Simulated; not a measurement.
# Ti3C2: freezing in a mode, part 2 of 2

This session takes Ti3C2 and sets out to freeze in mode 30 at growing amplitude.

DFT r2SCAN, scalar-relativistic, plane waves, PAW. The steps go on from the part before.

## (8) At x = 0.263 Å

The input, input.yaml:

```yaml
crystal:
  lattice:
    - [3.0640472959, 0.0, 0.0]
    - [-1.5320236479, 2.6535427966, 0.0]
    - [0.0, 0.0, 15.1185181982]
  atoms:
    - { symbol: Ti, position: [0.3333333333, 0.6666666667, 0.8467028719] }
    - { symbol: Ti, position: [0.6666666667, 0.3333333333, 0.3416893459] }
    - { symbol: Ti, position: [0.6666666667, 0.3333333333, 0.1532971281] }
    - { symbol: Ti, position: [0.3333333333, 0.6666666667, 0.6583106541] }
    - { symbol: Ti, position: [0.0, 0.0, 0.0] }
    - { symbol: Ti, position: [0.0, 0.0, 0.5] }
    - { symbol: C, position: [0.6666666667, 0.3333333333, 0.8967998178] }
    - { symbol: C, position: [0.3333333333, 0.6666666667, 0.4315254432] }
    - { symbol: C, position: [0.6666666667, 0.3333333333, 0.5684745568] }
    - { symbol: C, position: [0.3333333333, 0.6666666667, 0.1032001822] }
basis:
  ecutwfc: 500
kpoints:
  mp_grid: { grid: [12, 12, 4] }
hamiltonian:
  xc: r2scan
scf:
  occupations: { method: gaussian, width: 0.15 }
output:
  forces: true
  stress: true
  eigenvalues: true
```

On the command line:

```
$ dft run input.yaml --threads 2 --pin off --max-ram 5120MiB --backend cpu --events-out ev --progress --plain --runs-dir out
```

What it wrote, cut to the lines that bear on the results:

```text
[...]
SCF converged after 12 iterations
Free energy (F): -16038.255464 eV
[...]
E sigma→0 (E₀):  -16038.237329 eV
Entropy (-TS):   -0.036270 eV (-3.627 meV/atom)
Fermi energy:    13.622492 eV
[...]
--- Forces (eV/Å), atoms counted from 1 ---
  atom   1  Ti     0.00000000    -0.00000000    -3.14883520
  atom   2  Ti     0.00000000     0.00000000     2.39350173
  atom   3  Ti    -0.00000000     0.00000000     3.14883520
  atom   4  Ti    -0.00000000    -0.00000000    -2.39350173
  atom   5  Ti    -0.00000000    -0.00000000     0.00000000
  atom   6  Ti    -0.00000000    -0.00000000     0.00000000
  atom   7  C      0.00000000     0.00000000     4.57297758
  atom   8  C     -0.00000000     0.00000000    -5.33647397
[...]
--- Stress (GPa, compression-positive) ---
        9.242004       0.000000      -0.000000
        0.000000       9.242004      -0.000000
       -0.000000      -0.000000       2.497585
  P = ⅓ Tr σ = 6.9939 GPa (69.939 kbar)
--- Band table (eV; the first three rows and the last of 69) ---
[...]
```

Run time: 23 s. Hardware: 2 threads of AMD EPYC 7R43 (Zen 3), shared host; peak memory 0.99 GiB.

## (9) At x = 0.188 Å

The input, input.yaml:

```yaml
crystal:
  lattice:
    - [3.0640472959, 0.0, 0.0]
    - [-1.5320236479, 2.6535427966, 0.0]
    - [0.0, 0.0, 15.1185181982]
  atoms:
    - { symbol: Ti, position: [0.3333333333, 0.6666666667, 0.8459866539] }
    - { symbol: Ti, position: [0.6666666667, 0.3333333333, 0.3424055639] }
    - { symbol: Ti, position: [0.6666666667, 0.3333333333, 0.1540133461] }
    - { symbol: Ti, position: [0.3333333333, 0.6666666667, 0.6575944361] }
    - { symbol: Ti, position: [0.0, 0.0, 0.0] }
    - { symbol: Ti, position: [0.0, 0.0, 0.5] }
    - { symbol: C, position: [0.6666666667, 0.3333333333, 0.9017606214] }
    - { symbol: C, position: [0.3333333333, 0.6666666667, 0.4265646396] }
    - { symbol: C, position: [0.6666666667, 0.3333333333, 0.5734353604] }
    - { symbol: C, position: [0.3333333333, 0.6666666667, 0.0982393786] }
basis:
  ecutwfc: 500
kpoints:
  mp_grid: { grid: [12, 12, 4] }
hamiltonian:
  xc: r2scan
scf:
  occupations: { method: gaussian, width: 0.15 }
output:
  forces: true
  stress: true
  eigenvalues: true
```

On the command line:

```
$ dft run input.yaml --threads 2 --pin off --max-ram 5120MiB --backend cpu --events-out ev --progress --plain --runs-dir out
```

What it wrote, cut to the lines that bear on the results:

```text
[...]
SCF converged after 11 iterations
Free energy (F): -16039.652764 eV
[...]
E sigma→0 (E₀):  -16039.636781 eV
Entropy (-TS):   -0.031965 eV (-3.196 meV/atom)
Fermi energy:    13.669855 eV
[...]
--- Forces (eV/Å), atoms counted from 1 ---
  atom   1  Ti     0.00000000    -0.00000000    -2.25549679
  atom   2  Ti     0.00000000     0.00000000     1.86922754
  atom   3  Ti     0.00000000     0.00000000     2.25549679
  atom   4  Ti     0.00000000    -0.00000000    -1.86922754
  atom   5  Ti     0.00000000    -0.00000000     0.00000000
  atom   6  Ti    -0.00000000    -0.00000000     0.00000000
  atom   7  C      0.00000000     0.00000000     3.43684584
  atom   8  C     -0.00000000    -0.00000000    -3.84144714
[...]
--- Stress (GPa, compression-positive) ---
        4.788004       0.000000      -0.000000
        0.000000       4.788004      -0.000000
       -0.000000      -0.000000       1.378373
  P = ⅓ Tr σ = 3.6515 GPa (36.515 kbar)
--- Band table (eV; the first three rows and the last of 69) ---
[...]
```

Wall time 22 s (2 threads of AMD EPYC 7R43 (Zen 3), shared host); peak memory 0.99 GiB.

## (10) x = 0.113 Å

The input, input.yaml:

```yaml
crystal:
  lattice:
    - [3.0640472959, 0.0, 0.0]
    - [-1.5320236479, 2.6535427966, 0.0]
    - [0.0, 0.0, 15.1185181982]
  atoms:
    - { symbol: Ti, position: [0.3333333333, 0.6666666667, 0.8452704359] }
    - { symbol: Ti, position: [0.6666666667, 0.3333333333, 0.3431217819] }
    - { symbol: Ti, position: [0.6666666667, 0.3333333333, 0.1547295641] }
    - { symbol: Ti, position: [0.3333333333, 0.6666666667, 0.6568782181] }
    - { symbol: Ti, position: [0.0, 0.0, 0.0] }
    - { symbol: Ti, position: [0.0, 0.0, 0.5] }
    - { symbol: C, position: [0.6666666667, 0.3333333333, 0.9067214251] }
    - { symbol: C, position: [0.3333333333, 0.6666666667, 0.4216038359] }
    - { symbol: C, position: [0.6666666667, 0.3333333333, 0.5783961641] }
    - { symbol: C, position: [0.3333333333, 0.6666666667, 0.0932785749] }
basis:
  ecutwfc: 500
kpoints:
  mp_grid: { grid: [12, 12, 4] }
hamiltonian:
  xc: r2scan
scf:
  occupations: { method: gaussian, width: 0.15 }
output:
  forces: true
  stress: true
  eigenvalues: true
```

On the command line:

```
$ dft run input.yaml --threads 2 --pin off --max-ram 5120MiB --backend cpu --events-out ev --progress --plain --runs-dir out
```

What it wrote, cut to the lines that bear on the results:

```text
Warning: RAYON_NUM_THREADS=2 ignored (pool sized by the plan → 2); use --threads N
[...]
[... 4 set-up lines as earlier in the session ...]
[...]
Crystal: 10 atoms, lattice volume = 122.922 Å³
Basis set: ecut = 500 eV, 3151 PW (Γ), exchange–correlation on 96×96×480 points (64 copies of the dense FFT grid, shifted against one another)
Bands: 54, of which v1, the nominal top of the filled ones, is band 44 counted from 1 (43 counted from 0)
[... 2 set-up lines as earlier in the session ...]
k-points: 69 of 576
[...]
SCF converged after 11 iterations
Free energy (F): -16040.606427 eV
[...]
E sigma→0 (E₀):  -16040.591586 eV
Entropy (-TS):   -0.029681 eV (-2.968 meV/atom)
Fermi energy:    13.710069 eV
[...]
--- Forces (eV/Å), atoms counted from 1 ---
  atom   1  Ti     0.00000000    -0.00000000    -1.34169972
  atom   2  Ti    -0.00000000     0.00000000     1.20171596
  atom   3  Ti    -0.00000000     0.00000000     1.34169972
  atom   4  Ti     0.00000000    -0.00000000    -1.20171596
  atom   5  Ti    -0.00000000     0.00000000     0.00000000
  atom   6  Ti     0.00000000     0.00000000     0.00000000
  atom   7  C      0.00000000     0.00000000     2.14753278
  atom   8  C     -0.00000000    -0.00000000    -2.29747419
[...]
--- Stress (GPa, compression-positive) ---
        1.738379       0.000000      -0.000000
        0.000000       1.738379      -0.000000
       -0.000000      -0.000000       0.554634
  P = ⅓ Tr σ = 1.3438 GPa (13.438 kbar)
--- Band table (eV; the first three rows and the last of 69) ---
[...]
```

Wall time 23 s (2 threads of AMD EPYC 7R43 (Zen 3), shared host); peak memory 0.98 GiB.

## (11) x = 0.037 Å

The input, input.yaml:

```yaml
crystal:
  lattice:
    - [3.0640472959, 0.0, 0.0]
    - [-1.5320236479, 2.6535427966, 0.0]
    - [0.0, 0.0, 15.1185181982]
  atoms:
    - { symbol: Ti, position: [0.3333333333, 0.6666666667, 0.8445542179] }
    - { symbol: Ti, position: [0.6666666667, 0.3333333333, 0.3438379999] }
    - { symbol: Ti, position: [0.6666666667, 0.3333333333, 0.1554457821] }
    - { symbol: Ti, position: [0.3333333333, 0.6666666667, 0.6561620001] }
    - { symbol: Ti, position: [0.0, 0.0, 0.0] }
    - { symbol: Ti, position: [0.0, 0.0, 0.5] }
    - { symbol: C, position: [0.6666666667, 0.3333333333, 0.9116822287] }
    - { symbol: C, position: [0.3333333333, 0.6666666667, 0.4166430323] }
    - { symbol: C, position: [0.6666666667, 0.3333333333, 0.5833569677] }
    - { symbol: C, position: [0.3333333333, 0.6666666667, 0.0883177713] }
basis:
  ecutwfc: 500
kpoints:
  mp_grid: { grid: [12, 12, 4] }
hamiltonian:
  xc: r2scan
scf:
  occupations: { method: gaussian, width: 0.15 }
output:
  forces: true
  stress: true
  eigenvalues: true
```

On the command line:

```
$ dft run input.yaml --threads 2 --pin off --max-ram 5120MiB --backend cpu --events-out ev --progress --plain --runs-dir out
```

What it wrote, cut to the lines that bear on the results:

```text
Warning: RAYON_NUM_THREADS=2 ignored (pool sized by the plan → 2); use --threads N
[...]
[... 4 set-up lines as earlier in the session ...]
[...]
Crystal: 10 atoms, lattice volume = 122.922 Å³
Basis set: ecut = 500 eV, 3151 PW (Γ), exchange–correlation on 96×96×480 points (64 copies of the dense FFT grid, shifted against one another)
Bands: 54, of which v1, the nominal top of the filled ones, is band 44 counted from 1 (43 counted from 0)
[... 2 set-up lines as earlier in the session ...]
k-points: 69 of 576
[...]
SCF converged after 12 iterations
Free energy (F): -16041.089778 eV
[...]
E sigma→0 (E₀):  -16041.075699 eV
Entropy (-TS):   -0.028159 eV (-2.816 meV/atom)
Fermi energy:    13.732272 eV
[...]
--- Forces (eV/Å), atoms counted from 1 ---
  atom   1  Ti     0.00000000    -0.00000000    -0.43578728
  atom   2  Ti    -0.00000000     0.00000000     0.42331738
  atom   3  Ti    -0.00000000     0.00000000     0.43578728
  atom   4  Ti     0.00000000    -0.00000000    -0.42331738
  atom   5  Ti     0.00000000     0.00000000     0.00000000
  atom   6  Ti     0.00000000     0.00000000     0.00000000
  atom   7  C      0.00000000     0.00000000     0.73604828
  atom   8  C      0.00000000    -0.00000000    -0.75799185
[...]
--- Stress (GPa, compression-positive) ---
        0.197502       0.000000      -0.000000
        0.000000       0.197502      -0.000000
       -0.000000      -0.000000       0.104773
  P = ⅓ Tr σ = 0.1666 GPa (1.666 kbar)
--- Band table (eV; the first three rows and the last of 69) ---
[...]
```

Run time: 23 s. Hardware: 2 threads of AMD EPYC 7R43 (Zen 3), shared host; peak memory 0.99 GiB.

## (12) The scan collected

The scan, with free energies counted from the undisturbed cell:

```
 x (Å)  ΔE (meV/cell)  force along the mode (eV/Å)  pressure (GPa)
-0.300         3747.4                       24.005             9.0
-0.150          963.5                       12.730             2.4
 0.000            0.0                        0.000             0.0
 0.037           60.7                       -3.236             0.2
 0.075          242.5                       -6.452             0.6
 0.113          544.1                       -9.624             1.3
 0.188         1497.7                      -15.747             3.7
 0.225         2143.1                      -18.654             5.2
 0.263         2895.0                      -21.419             7.0
```

Not run, since symmetry makes them alike: 0.300 repeats -0.300, -0.225 repeats 0.225, 0.150 repeats -0.150, -0.075 repeats 0.075. Energy, pressure and gap are the same there.

## (13) Results

The summary covers parts 1 to 2.

```
                                          quantity     value
                   harmonic wavenumber of the mode  672 cm⁻¹
the same from the force at an amplitude of 0.037 Å  672 cm⁻¹
```

**Reading.** The force at the smallest amplitude gives 672 cm⁻¹ against 672 cm⁻¹ from the phonon run, so the curve is close to a parabola there. No sampled point lies below the undisturbed cell.
